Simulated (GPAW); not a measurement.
Set up this calculation in GPAW 26.7.0, as an ASE script.

| Property | Result |
| --- | --- |
| Task | single point |
| Functional | PBE |
| Potentials or basis | PAW data sets generated in the run's folder for this functional |
| Cutoff | 600 eV |
| Basis | pw |
| k mesh | 9 × 9 × 5 |
| Occupations | fermi-dirac, width 0.05 eV |
| Spin | no spin polarisation |
| Maxiter | 150 |

The structure of Pb lies in POSCAR:

```
Pb
1.0
    3.4800000000      0.0000000000      0.0000000000
   -1.7400000000      3.0137684052      0.0000000000
    0.0000000000      0.0000000000      5.5900000000
Pb
2
Direct
    0.6666666667      0.3333333333      0.7500000000
    0.3333333333      0.6666666667      0.2500000000
```

This isn't the form of Pb at room conditions, which is fcc.

The input as run:

run.py

```python
from ase.dft.bandgap import bandgap
from ase.io import read, write
from ase.units import GPa
from gpaw import GPAW, PW, setup_paths

setup_paths.insert(0, '.')

atoms = read('POSCAR')

calc = GPAW(mode=PW(600),
            xc='PBE',
            kpts={'size': (9, 9, 5), 'gamma': True},
            occupations={'name': 'fermi-dirac', 'width': 0.05},
            nbands=24,
            convergence={'density': 1e-05, 'energy': 1e-05},
            maxiter=150,
            txt='gpaw.txt')
atoms.calc = calc
energy = atoms.get_potential_energy()
forces = atoms.get_forces()
stress = atoms.get_stress()
calc.write('gs.gpw')
write('result.traj', atoms)
print(f'Energy: {energy:.6f} eV')
print('Forces (eV/A):')
print(forces.round(4))
print('Stress (GPa):', (stress / GPa).round(3))
print('Fermi level:', round(calc.get_fermi_level(), 4), 'eV')
print(f'Gap: {bandgap(calc)[0]:.4f} eV, direct: {bandgap(calc, direct=True)[0]:.4f} eV')
```

Potentials or basis: PAW data sets generated in the run's folder for this functional, pw.

Command:

```bash
$ gpaw-setup -f PBE Pb
$ OMP_NUM_THREADS=1 python run.py
```

Results of the run:

```yaml
Pressure: 3.8 GPa
Band_gap_on_the_k_mesh: none (metal or under the smearing width)
```

It took 19 s on 1 thread of Intel(R) Xeon(R) 6975P-C (Granite Rapids) (shared host), peak memory 0.19 GiB.
